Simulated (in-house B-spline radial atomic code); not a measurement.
# Bk⁴⁶⁺: excited configurations

Aim: the energies of several excited configurations of Bk⁴⁶⁺ above a reference configuration, each from its own self-consistent run.

The numbers are computed with in-house B-spline radial atomic code version 1 (Dirac-Hartree-Fock, average of configuration, Fermi nucleus, basis-set limit), except any that are marked as measured or tabulated.

### Step 1. Starting point

```
element       : berkelium (Z = 97)
charge        : +46
electrons     : 51
configuration : [Kr] 4d10 4f5
Hamiltonian   : Dirac-Coulomb
nucleus       : Fermi, rms radius 5.815 fm
```

Outer shells as boxes (Hund's rule):

[Kr] 4d10 4f5
```
[Kr] core
4d [↑↓][↑↓][↑↓][↑↓][↑↓]
4f [↑ ][↑ ][↑ ][↑ ][↑ ][  ][  ]
```

The boxes only draw the lowest term's filling; these runs average over all states of the configuration.

Settings of the run:

```ini
Z = 97
electrons = 51.0
configuration = [Kr] 4d10 4f5
hamiltonian = dirac
method = hf
spin_polarised = False
nucleus = fermi
rms_radius = 5.815319278795736
mass_number = 247
atomic_mass = 247.070305889
speed_of_light = 137.035999084
```

From the earlier run of the reference: total energy -30849.596260 hartree. Levels, eight at most:

| orbital | occupation | energy (eV) | <r> (bohr) |
| --- | --- | --- | --- |
| 3d5/2 | 6 | -6168.48 | 0.1306 |
| 4s1/2 | 2 | -3607.21 | 0.2823 |
| 4p1/2 | 2 | -3421.89 | 0.2784 |
| 4p3/2 | 4 | -3062.16 | 0.3088 |
| 4d3/2 | 4 | -2771.08 | 0.2987 |
| 4d5/2 | 6 | -2702.47 | 0.3073 |
| 4f5/2 | 2.14286 | -2360.86 | 0.2808 |
| 4f7/2 | 2.85714 | -2340.94 | 0.2846 |

### Step 2. Configuration [Kr] 4d9 4f5 7g1

Changes to the settings of step 1:

```diff
@@ -2,3 +2,3 @@
 electrons = 51.0
-configuration = [Kr] 4d10 4f5
+configuration = [Kr] 4d9 4f5 7g1
 hamiltonian = dirac
```

Main fields of the result record, rounded:

```text
{
  "status": "converged",
  "iterations": 8,
  "energy [hartree]": {"total": -30772.755091, "kinetic": 39100.3557653, "nuclear": -76601.6495867, "coulomb": 7149.37712117, "exact_exchange": -420.838390773},
  "breit [hartree]": {"gaunt": 50.06544, "retardation": -5.196103, "frequency_dependence": -1.30023},
  "qed [hartree]": {"self_energy": 42.74995, "uehling": -11.60409, "wichmann_kroll": 0.6542065},
  "recoil [hartree]": 0.03891682,
  "total_with_corrections [hartree]": -30697.3469975,
  "orbitals [hartree, bohr; first row names the columns]": [
    ["name", "occ", "eps", "<r>"],
    ["1s1/2", 2.0, -4948.7757, 0.012602],
    ["2s1/2", 2.0, -1012.9221, 0.051994],
    ["2p1/2", 2.0, -980.354, 0.041818],
    ["2p3/2", 4.0, -796.45829, 0.052705],
    ["3s1/2", 2.0, -318.88286, 0.13493],
    ["3p1/2", 2.0, -304.16861, 0.12639],
    ["3p3/2", 4.0, -260.23721, 0.14529],
    ["3d3/2", 4.0, -237.59878, 0.12508],
    ["3d5/2", 6.0, -229.01072, 0.13058],
    ["4s1/2", 2.0, -134.30795, 0.2815],
    ["4p1/2", 2.0, -127.47728, 0.27753],
    ["4p3/2", 4.0, -114.15464, 0.30761],
    ["4d3/2", 3.6, -103.59062, 0.29713],
    ["4d5/2", 5.4, -101.04397, 0.30561],
    ["4f5/2", 2.1429, -88.548171, 0.27893],
    ["4f7/2", 2.8571, -87.805932, 0.28265],
    ["7g7/2", 0.44444, -23.413985, 1.2851],
    ["7g9/2", 0.55556, -23.380714, 1.2876]
  ],
  "sum_r [bohr^k]": {"-1": 789.9322, "1": 10.57146, "2": 4.448843},
  "energy_minus_base [hartree]": 76.8411687,
  "energy_minus_base_with_corrections [hartree]": 76.7548295
}
```

It took 1.1 s on 1 thread, shared host.

energy_minus_base is the energy less that of the reference run.

### Step 3. Run with [Kr] 4d9 4f5 6f1

Changes to the settings of step 2:

```diff
@@ -2,3 +2,3 @@
 electrons = 51.0
-configuration = [Kr] 4d9 4f5 7g1
+configuration = [Kr] 4d9 4f5 6f1
 hamiltonian = dirac
```

Result record:

```text
{
  "status": "converged",
  "iterations": 8,
  "energy [hartree]": {"total": -30783.8652332, "kinetic": 39111.3709621, "nuclear": -76642.9246948, "coulomb": 7168.65596094, "exact_exchange": -420.967461373},
  "breit [hartree]": {"gaunt": 50.07309, "retardation": -5.197993, "frequency_dependence": -1.3001},
  "qed [hartree]": {"self_energy": 42.74905, "uehling": -11.60391, "wichmann_kroll": 0.6541967},
  "recoil [hartree]": 0.03890555,
  "total_with_corrections [hartree]": -30708.4519993,
  "orbitals [hartree, bohr; first row names the columns]": [
    ["name", "occ", "eps", "<r>"],
    ["1s1/2", 2.0, -4948.3469, 0.012602],
    ["2s1/2", 2.0, -1012.4863, 0.051994],
    ["2p1/2", 2.0, -979.91956, 0.041818],
    ["2p3/2", 4.0, -796.02257, 0.052705],
    ["3s1/2", 2.0, -318.47258, 0.13495],
    ["3p1/2", 2.0, -303.75512, 0.12641],
    ["3p3/2", 4.0, -259.83445, 0.14531],
    ["3d3/2", 4.0, -237.18611, 0.1251],
    ["3d5/2", 6.0, -228.60047, 0.1306],
    ["4s1/2", 2.0, -133.96665, 0.28157],
    ["4p1/2", 2.0, -127.13434, 0.27761],
    ["4p3/2", 4.0, -113.8217, 0.30771],
    ["4d3/2", 3.6, -103.25332, 0.29727],
    ["4d5/2", 5.4, -100.70923, 0.30575],
    ["4f5/2", 2.1429, -88.203825, 0.27904],
    ["4f7/2", 2.8571, -87.463018, 0.28276],
    ["6f5/2", 0.42857, -34.594897, 0.89289],
    ["6f7/2", 0.57143, -34.441563, 0.8976]
  ],
  "sum_r [bohr^k]": {"-1": 790.3577, "1": 10.18339, "2": 3.479668},
  "energy_minus_base [hartree]": 65.7310266,
  "energy_minus_base_with_corrections [hartree]": 65.6498276
}
```

It took 0.91 s on 1 thread, shared host.

### Step 4. [Kr] 4d9 4f5 5f1

Changes to the settings of step 3:

```diff
@@ -2,3 +2,3 @@
 electrons = 51.0
-configuration = [Kr] 4d9 4f5 6f1
+configuration = [Kr] 4d9 4f5 5f1
 hamiltonian = dirac
```

Result record:

```text
{
  "status": "converged",
  "iterations": 8,
  "energy [hartree]": {"total": -30800.4560298, "kinetic": 39127.6775972, "nuclear": -76706.9941397, "coulomb": 7200.10290308, "exact_exchange": -421.242390451},
  "breit [hartree]": {"gaunt": 50.07912, "retardation": -5.19944, "frequency_dependence": -1.299929},
  "qed [hartree]": {"self_energy": 42.7479, "uehling": -11.6037, "wichmann_kroll": 0.6541847},
  "recoil [hartree]": 0.03890127,
  "total_with_corrections [hartree]": -30725.0390022,
  "orbitals [hartree, bohr; first row names the columns]": [
    ["name", "occ", "eps", "<r>"],
    ["1s1/2", 2.0, -4947.6824, 0.012602],
    ["2s1/2", 2.0, -1011.8113, 0.051993],
    ["2p1/2", 2.0, -979.24693, 0.041818],
    ["2p3/2", 4.0, -795.34736, 0.052705],
    ["3s1/2", 2.0, -317.80833, 0.13496],
    ["3p1/2", 2.0, -303.08917, 0.12642],
    ["3p3/2", 4.0, -259.17714, 0.14532],
    ["3d3/2", 4.0, -236.52217, 0.12511],
    ["3d5/2", 6.0, -227.93824, 0.13062],
    ["4s1/2", 2.0, -133.38706, 0.28171],
    ["4p1/2", 2.0, -126.55317, 0.27776],
    ["4p3/2", 4.0, -113.25904, 0.30793],
    ["4d3/2", 3.6, -102.68528, 0.29754],
    ["4d5/2", 5.4, -100.14616, 0.30605],
    ["4f5/2", 2.1429, -87.627393, 0.27916],
    ["4f7/2", 2.8571, -86.888806, 0.28289],
    ["5f5/2", 0.42857, -51.262507, 0.56236],
    ["5f7/2", 0.57143, -50.984408, 0.56624]
  ],
  "sum_r [bohr^k]": {"-1": 791.0183, "1": 9.857347, "2": 2.935079},
  "energy_minus_base [hartree]": 49.1402299,
  "energy_minus_base_with_corrections [hartree]": 49.0628247
}
```

Run time: 0.9 s. Hardware: 1 thread, shared host.

### Step 5. Configuration [Kr] 4d9 4f5 7s1

Changes to the settings of step 4:

```diff
@@ -2,3 +2,3 @@
 electrons = 51.0
-configuration = [Kr] 4d9 4f5 5f1
+configuration = [Kr] 4d9 4f5 7s1
 hamiltonian = dirac
```

Result record:

```text
{
  "status": "converged",
  "iterations": 8,
  "energy [hartree]": {"total": -30780.2578337, "kinetic": 39113.308292, "nuclear": -76626.7002647, "coulomb": 7154.04280214, "exact_exchange": -420.908663256},
  "breit [hartree]": {"gaunt": 50.08756, "retardation": -5.198955, "frequency_dependence": -1.29986},
  "qed [hartree]": {"self_energy": 42.77099, "uehling": -11.60994, "wichmann_kroll": 0.6545143},
  "recoil [hartree]": 0.0389276,
  "total_with_corrections [hartree]": -30704.8146094,
  "orbitals [hartree, bohr; first row names the columns]": [
    ["name", "occ", "eps", "<r>"],
    ["1s1/2", 2.0, -4948.5918, 0.012602],
    ["2s1/2", 2.0, -1012.789, 0.051994],
    ["2p1/2", 2.0, -980.20558, 0.041819],
    ["2p3/2", 4.0, -796.31993, 0.052706],
    ["3s1/2", 2.0, -318.79764, 0.13494],
    ["3p1/2", 2.0, -304.07257, 0.1264],
    ["3p3/2", 4.0, -260.14885, 0.1453],
    ["3d3/2", 4.0, -237.5009, 0.12509],
    ["3d5/2", 6.0, -228.91527, 0.13059],
    ["4s1/2", 2.0, -134.25284, 0.28148],
    ["4p1/2", 2.0, -127.41347, 0.27753],
    ["4p3/2", 4.0, -114.0913, 0.30761],
    ["4d3/2", 3.6, -103.52381, 0.29714],
    ["4d5/2", 5.4, -100.97747, 0.30562],
    ["4f5/2", 2.1429, -88.47989, 0.27895],
    ["4f7/2", 2.8571, -87.738003, 0.28267],
    ["7s1/2", 1.0, -30.898387, 1.1453]
  ],
  "sum_r [bohr^k]": {"-1": 790.1906, "1": 10.43062, "2": 4.029252},
  "energy_minus_base [hartree]": 69.338426,
  "energy_minus_base_with_corrections [hartree]": 69.2872176
}
```

Wall time 0.95 s (1 thread, shared host).

Radial density 4πr²n(r) and radial functions P(r) = rR(r):

| r (bohr) | 4πr²n | 4d5/2 | 4f7/2 | 7s1/2 |
| --- | --- | --- | --- | --- |
| 0.00137 | 44.64 | 0.0001 | 0.0000 | 0.1410 |
| 0.00208 | 70.44 | 0.0004 | 0.0000 | 0.1726 |
| 0.00317 | 103.6 | 0.0012 | 0.0000 | 0.1997 |
| 0.00482 | 136.5 | 0.0040 | 0.0000 | 0.2087 |
| 0.00734 | 154.6 | 0.0126 | 0.0002 | 0.1777 |
| 0.0112 | 147.0 | 0.0383 | 0.0008 | 0.0802 |
| 0.0170 | 134.6 | 0.1078 | 0.0037 | -0.0886 |
| 0.0259 | 159.9 | 0.2787 | 0.0161 | -0.2678 |
| 0.0394 | 189.9 | 0.6202 | 0.0630 | -0.2773 |
| 0.0600 | 158.7 | 1.0959 | 0.2155 | 0.0476 |
| 0.0913 | 171.7 | 1.2765 | 0.6080 | 0.4171 |
| 0.139 | 151.5 | 0.3863 | 1.3150 | 0.0648 |
| 0.212 | 93.60 | -1.3982 | 1.9680 | -0.5585 |
| 0.322 | 87.33 | -2.0119 | 1.7567 | 0.2908 |
| 0.490 | 14.23 | -0.8948 | 0.7500 | 0.3303 |
| 0.746 | 0.8499 | -0.1033 | 0.1039 | -0.8241 |
| 1.14 | 1.327 | -0.0016 | 0.0024 | 1.1520 |
| 1.73 | 0.2252 | 0.0000 | 0.0000 | 0.4745 |
| 2.63 | 7.437e-05 | 0.0000 | 0.0000 | 0.0086 |
| 4.01 | 8.012e-12 | 0.0000 | 0.0000 | 0.0000 |

Clear maxima of the radial density (full grid of the record): 0.0073, 0.039, 0.11, 0.26, 1.1 bohr.

### Step 6. Configuration [Kr] 4d10 4f4 5p1

Changes to the settings of step 5:

```diff
@@ -2,3 +2,3 @@
 electrons = 51.0
-configuration = [Kr] 4d9 4f5 7s1
+configuration = [Kr] 4d10 4f4 5p1
 hamiltonian = dirac
```

Result record:

```text
{
  "status": "converged",
  "iterations": 8,
  "energy [hartree]": {"total": -30827.5634113, "kinetic": 39165.7895205, "nuclear": -76773.5485114, "coulomb": 7204.34448737, "exact_exchange": -424.148907718},
  "breit [hartree]": {"gaunt": 50.23259, "retardation": -5.220629, "frequency_dependence": -1.30445},
  "qed [hartree]": {"self_energy": 42.76168, "uehling": -11.60446, "wichmann_kroll": 0.6542517},
  "recoil [hartree]": 0.0389476,
  "total_with_corrections [hartree]": -30752.0054813,
  "orbitals [hartree, bohr; first row names the columns]": [
    ["name", "occ", "eps", "<r>"],
    ["1s1/2", 2.0, -4947.0443, 0.012602],
    ["2s1/2", 2.0, -1011.4733, 0.052004],
    ["2p1/2", 2.0, -978.84189, 0.041827],
    ["2p3/2", 4.0, -795.02802, 0.052719],
    ["3s1/2", 2.0, -317.89903, 0.13499],
    ["3p1/2", 2.0, -303.15444, 0.12645],
    ["3p3/2", 4.0, -259.27171, 0.14535],
    ["3d3/2", 4.0, -236.56343, 0.125],
    ["3d5/2", 6.0, -227.99534, 0.13049],
    ["4s1/2", 2.0, -133.51516, 0.28155],
    ["4p1/2", 2.0, -126.7118, 0.27759],
    ["4p3/2", 4.0, -113.3905, 0.30772],
    ["4d3/2", 4.0, -102.68541, 0.29754],
    ["4d5/2", 6.0, -100.13909, 0.30605],
    ["4f5/2", 1.7143, -87.752213, 0.27912],
    ["4f7/2", 2.2857, -87.009353, 0.28284],
    ["5p1/2", 0.33333, -67.562265, 0.50926],
    ["5p3/2", 0.66667, -62.540315, 0.55186]
  ],
  "sum_r [bohr^k]": {"-1": 791.7044, "1": 9.849199, "2": 2.910747},
  "energy_minus_base [hartree]": 22.0328485,
  "energy_minus_base_with_corrections [hartree]": 22.0963456
}
```

It took 0.86 s on 1 thread, shared host.

### Step 7. All configurations in order

| net move | configuration | energy above the reference (eV) | with Breit, QED, recoil (eV) | largest <r> (bohr) |
| --- | --- | --- | --- | --- |
| 4f → 5p | [Kr] 4d10 4f4 5p1 | 599.54 | 601.27 | 0.552 |
| 4d → 5f | [Kr] 4d9 4f5 5f1 | 1337.17 | 1335.07 | 0.566 |
| 4d → 6f | [Kr] 4d9 4f5 6f1 | 1788.63 | 1786.42 | 0.898 |
| 4d → 7s | [Kr] 4d9 4f5 7s1 | 1886.79 | 1885.40 | 1.15 |
| 4d → 7g | [Kr] 4d9 4f5 7g1 | 2090.95 | 2088.61 | 1.29 |

Quantum defects of the promoted electron, δ = n − ζ/√(−2ε) with ζ = 47 and ε its orbital energy in hartree:

| promotion | δ |
| --- | --- |
| 4f → 5p | 0.853 |
| 4d → 5f | 0.351 |
| 4d → 6f | 0.342 |
| 4d → 7s | 1.021 |
| 4d → 7g | 0.129 |

**Reading.** The energies run from 599.54 eV (4f → 5p) to 2090.95 eV (4d → 7g). The defect is largest for 7s (1.02) and least for 7g (0.13): low angular momentum penetrates the core, high angular momentum stays outside it. Two partly filled shells share a symmetry and can mix in the average, which may lower the energy, for: 4d → 5f; 4d → 6f. These are averages over configurations, without correlation, not spectroscopic levels.
